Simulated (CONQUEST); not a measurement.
**GaPPt5 in CONQUEST: convergence with k mesh**

The system is GaPPt5.

```
CELL_PARAMETERS angstrom
3.91763 0.00000 0.00000
0.00000 3.91763 0.00000
0.00000 0.00000 6.88460
ATOMIC_POSITIONS crystal
Pt 0.00428 0.99249 0.00433
Pt 0.01989 0.49158 0.30470
Pt 0.98734 0.50866 0.70408
Pt 0.54582 0.01046 0.29139
Pt 0.51607 0.99620 0.71103
Ga 0.49549 0.50383 0.99420
P 0.98386 0.98209 0.51119
```

The cell comes from a database or a generator and needn't be the stable form of this composition.

The cell isn't the ideal one: atoms moved at random.

* Program: CONQUEST 1.3
* Task: convergence study
* Functional: PBE
* Potentials or basis: PseudoDojo NC PBE, SZP, grid cutoff 120 Ha
* k mesh: 1 × 1 × 1
* Occupations: fermi-dirac, width 0.05 eV
* Spin: no spin polarisation

These are the settings of the first run; the series varies k mesh, with any setting tied to it.

Hardware: 1 thread of AMD EPYC 7B13 (Zen 3), on a shared host.

Question: The values tried are 1 × 1 × 1, 2 × 2 × 1, 3 × 3 × 2, 4 × 4 × 3, 5 × 5 × 3, 6 × 6 × 4, 7 × 7 × 4, 9 × 9 × 5, 10 × 10 × 6, loosest first. From which on does the pressure stay within 0.1 GPa of the tightest run that finished?

Answer: From 4 × 4 × 3 on.

```tsv
k mesh	energy less the tightest run, at zero smearing (meV/atom)	pressure (GPa)	largest force (eV/Å)	SCF cycles	CPU time (s)	peak memory (GiB)
1 × 1 × 1	1229.05	30.58	-	25	86	1.1
2 × 2 × 1	132.34	17.27	2.944	18	77	1.1
3 × 3 × 2	4.93	17.69	3.199	13	78	1.1
4 × 4 × 3	-1.25	17.26	3.134	13	98	1.1
5 × 5 × 3	-3.66	17.23	3.149	13	100	1.1
6 × 6 × 4	-0.48	17.30	3.099	12	170	1.1
7 × 7 × 4	-1.48	17.23	3.133	12	170	1.1
9 × 9 × 5	-0.55	17.26	3.122	12	240	1.1
10 × 10 × 6	0.00	17.26	3.122	12	390	1.1
```

Against the tightest run, the energy stays within 1 meV/atom from 9 × 9 × 5 on; the largest force stays within 0.005 eV/Å from 9 × 9 × 5 on. Meshes of other sizes hit other points, so gaps and Fermi surfaces needn't settle smoothly. The tightest run that finished is the yardstick and may itself not be fully converged.

Caveat, for the tightest run too: the atomic basis is small; the basis of atomic orbitals isn't converged, which shifts pressures, moduli and gaps. The run has no spin-orbit coupling, so splittings on Pt are missing.
